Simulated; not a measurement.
# N2 with CH3I: superposition error and deformation, part 3 of 3

Gaussian basis. The steps go on from the part before.

**25. B97M-V/def2-TZVPPD**

The inputs:

free-a/in.yaml

```yaml
crystal:
  periodic: [false, false, false]
  atoms:
    - {symbol: N, position_ang: [0.102032, 0.290195, -3.387297]}
    - {symbol: N, position_ang: [-0.223864, -0.189193, -2.464830]}
basis:
  gaussian: {orbitals: "def2-TZVPPD.json"}
hamiltonian: {xc: {name: B97M-V}}
```

free-b/in.yaml

```yaml
crystal:
  periodic: [false, false, false]
  atoms:
    - {symbol: C, position_ang: [-0.111348, -0.196897, 1.217844]}
    - {symbol: I, position_ang: [1.157036, 1.454501, 0.774468]}
    - {symbol: H, position_ang: [-0.447187, -0.617478, 0.275099]}
    - {symbol: H, position_ang: [0.470815, -0.917548, 1.783707]}
    - {symbol: H, position_ang: [-0.947484, 0.176419, 1.800908]}
basis:
  gaussian: {orbitals: "def2-TZVPPD.json"}
hamiltonian: {xc: {name: B97M-V}}
```

One command serves all of them, each in its own folder.

On the command line:

```sh
> dft run in.yaml --threads 4 --pin off --events-out ev --progress --plain --max-ram 9574MiB
```

Log of free-a (excerpt; [...] marks lines left out):

```text
Functional definition: B97M-V
  name "B97M-V"
  cite "Mardirossian & Head-Gordon, J. Chem. Phys. 142, 074111 (2015) doi:10.1063/1.4907719"
  cite "Becke, J. Chem. Phys. 107, 8554 (1997) doi:10.1063/1.475007"
  cite "Vydrov & Van Voorhis, J. Chem. Phys. 133, 244103 (2010) doi:10.1063/1.3521275"
  # Of w^i u^j: cxij and so on, Table III.
[...]
  gx(w, u) = cx00 + cx01*u + cx02*u^2 + (cx10 + cx11*u)*w
[...]
  gos(w, u) = cos00 + cos01*u + cos03*u^3 + cos10*w + cos32*w^3*u^2
[...]
      + integral(e_c_pw_mod_opposite_spin*gos(b97_w_opposite, b97_u_opposite)) + vv10(b, c)
358 factors; their error is unknown
[...]
mean field -2981.12767032 eV, -109.5544212034 hartree, gradient 1.1e-6 eV, S^2 0.000000; 0 other end points of the search recorded, 0 dependent functions left out
reference -2981.12770514 eV, -109.5544224831 hartree; 7, 7 occupied and 67, 67 virtual orbitals, 358 factors
Total energy: -2981.12770514 eV, -109.5544224831 hartree
```

Log of free-b (excerpt; [...] marks lines left out):

```text
[... 5 set-up lines as earlier in the session ...]
  # Of w^i u^j: cxij and so on, Table III.
[...]
  gx(w, u) = cx00 + cx01*u + cx02*u^2 + (cx10 + cx11*u)*w
[...]
  gos(w, u) = cos00 + cos01*u + cos03*u^3 + cos10*w + cos32*w^3*u^2
[...]
      + integral(e_c_pw_mod_opposite_spin*gos(b97_w_opposite, b97_u_opposite)) + vv10(b, c)
765 factors; their error is unknown
[...]
mean field -9187.05937746 eV, -337.6182049093 hartree, gradient 3.0e-5 eV, S^2 0.000000; 0 other end points of the search recorded, 0 dependent functions left out
reference -9187.05944270 eV, -337.6182073065 hartree; 17, 17 occupied and 130, 130 virtual orbitals, 765 factors
Total energy: -9187.05944270 eV, -337.6182073065 hartree
```

They took 0.5 s (free-a), 3.6 s (free-b) on 4 threads of Arm Neoverse V1, shared host.

**26. HSE06-D4/def2-TZVPPD**

The same edit goes into each in.yaml of step 25 (free-a, free-b):

```diff
-hamiltonian: {xc: {name: B97M-V}}
+hamiltonian: {xc: hse06, dispersion: d4}
```

The same command starts each run, in its folder.

On the command line:

```sh
> dft run in.yaml --threads 4 --pin off --events-out ev --progress --plain --max-ram 9574MiB
```

Log of free-a (excerpt; [...] marks lines left out):

```text
[... 6 set-up lines as earlier in the session ...]
[...]
358 factors; their error is unknown
27 factors; integrals over basis functions are off by at most 4.5e-5 eV
[...]
mean field -2978.05887154 eV, -109.4416449282 hartree, gradient 4.0e-6 eV, S^2 0.000000; 0 other end points of the search recorded, 0 dependent functions left out
reference -2978.05889198 eV, -109.4416456796 hartree; 7, 7 occupied and 67, 67 virtual orbitals, 358 factors
Total energy: -2978.06616942 eV, -109.4419131206 hartree
```

Log of free-b (excerpt; [...] marks lines left out):

```text
[... 6 set-up lines as earlier in the session ...]
[...]
810 factors; their error is unknown
70 factors; integrals over basis functions are off by at most 5.3e-5 eV
[...]
mean field -9186.33628121 eV, -337.5916316119 hartree, gradient 2.5e-5 eV, S^2 0.000000; 0 other end points of the search recorded, 0 dependent functions left out
reference -9186.33631965 eV, -337.5916330247 hartree; 17, 17 occupied and 130, 130 virtual orbitals, 810 factors
Total energy: -9186.38600138 eV, -337.5934587945 hartree
```

They took 0.3 s (free-a), 1.3 s (free-b) on 4 threads of Arm Neoverse V1, shared host.

**27. CCSD(T)/def2-TZVPPD**

The same edit goes into each in.yaml of step 26 (free-a, free-b):

```diff
-hamiltonian: {xc: hse06, dispersion: d4}
+correlation: {method: ccsd_t}
```

Each run has its own folder and the same command.

On the command line:

```sh
> dft run in.yaml --threads 4 --pin off --events-out ev --progress --plain --max-ram 9574MiB
```

free-a printed (excerpt; [...] marks lines left out):

```text
[... 4 set-up lines as earlier in the session ...]
[...]
478 factors; integrals over basis functions are off by at most 8.4e-4 eV
[...]
mean field -2965.76591388 eV, -108.9898870669 hartree, gradient 6.9e-7 eV, S^2 0.000000; 0 other end points of the search recorded, 0 dependent functions left out
2 core orbitals not correlated: weight in the atoms' cores, before any rotation towards them, 1.000 or more for the frozen orbitals, at most 0.000 for the correlated occupied ones
reference -2965.76591388 eV, -108.9898870669 hartree; 5, 5 occupied and 67, 67 virtual orbitals, 478 factors
second order -10.10510863 eV of doubles, -0.00000000 eV of singles
cycle   1  -9.66228283 eV  change    4.4e-1 eV  update   8.1e-2
[...]
cycle   8  -10.08121202 eV  change   -7.5e-6 eV  update   6.6e-6
perturbative correction -0.49661238 eV, -0.0182501685 hartree
Total energy: -2976.34373829 eV, -109.3786149439 hartree
```

Output in free-b (excerpt; [...] marks lines left out):

```text
[... 4 set-up lines as earlier in the session ...]
[...]
1021 factors; integrals over basis functions are off by at most 8.6e-4 eV
[...]
mean field -9150.92122134 eV, -336.2901521670 hartree, gradient 2.0e-6 eV, S^2 0.000000; 0 other end points of the search recorded, 0 dependent functions left out
5 core orbitals not correlated: weight in the atoms' cores, before any rotation towards them, 1.000 or more for the frozen orbitals, at most 0.000 for the correlated occupied ones
reference -9150.92122134 eV, -336.2901521670 hartree; 12, 12 occupied and 130, 130 virtual orbitals, 1021 factors
second order -18.62709811 eV of doubles, -0.00000000 eV of singles
cycle   1  -17.78897344 eV  change    8.4e-1 eV  update   7.8e-2
[...]
cycle   8  -18.25879887 eV  change    5.9e-6 eV  update   1.8e-5
perturbative correction -0.48396575 eV, -0.0177854132 hartree
Total energy: -9169.66398595 eV, -336.9789360623 hartree
```

Wall times: 0.4 s (free-a), 5.5 s (free-b) on 4 threads of Arm Neoverse V1, shared host; peak memory 0.77 GiB.

**28. The split**

| method | interaction with counterpoise (kJ/mol) | without | superposition error | deformation | binding energy |
| --- | --- | --- | --- | --- | --- |
| PBE-D4 | -5.13 | -5.42 | 0.30 | 0.06 | -5.06 |
| revPBE-D4 | -3.87 | -4.18 | 0.31 | 0.08 | -3.79 |
| BLYP-D4 | -3.64 | -3.97 | 0.33 | 0.09 | -3.55 |
| r2SCAN-D4 | -3.46 | -3.67 | 0.21 | 0.02 | -3.44 |
| B97M-V | -4.26 | -4.50 | 0.24 | 0.03 | -4.23 |
| PBE0-D4 | -4.58 | -4.79 | 0.21 | 0.00 | -4.58 |
| B3LYP-D4 | -4.09 | -4.35 | 0.26 | 0.03 | -4.06 |
| HSE06-D4 | -4.62 | -4.82 | 0.20 | 0.00 | -4.62 |
| wB97X-V | -4.24 | -4.46 | 0.22 | 0.02 | -4.21 |
| wB97M-V | -3.96 | -4.21 | 0.25 | 0.02 | -3.94 |
| B2PLYP | -1.58 | -2.25 | 0.67 | 0.05 | -1.53 |
| Hartree-Fock | 1.60 | 1.47 | 0.12 | -0.08 | 1.51 |
| MP2 | -4.51 | -6.28 | 1.77 | 0.07 | -4.44 |
| CCSD | -2.67 | -4.28 | 1.61 | 0.04 | -2.64 |
| CCSD(T) | -3.46 | -5.22 | 1.76 | 0.06 | -3.41 |

**29. What came out**

This closing draws on all 3 parts.

```
            quantity         value
interaction, CCSD(T)  -3.46 kJ/mol
 superposition error   1.76 kJ/mol
         deformation   0.06 kJ/mol
      binding energy  -3.41 kJ/mol
```

In this basis the superposition error is 1.76 kJ/mol for CCSD(T) and 0.26 kJ/mol on average for the plain functionals: correlated methods borrow far more, since they need many more functions to converge. Deformation takes back 2 % of the interaction. The free shapes are PBE0-D4 minima, so other methods can show a small negative deformation energy.
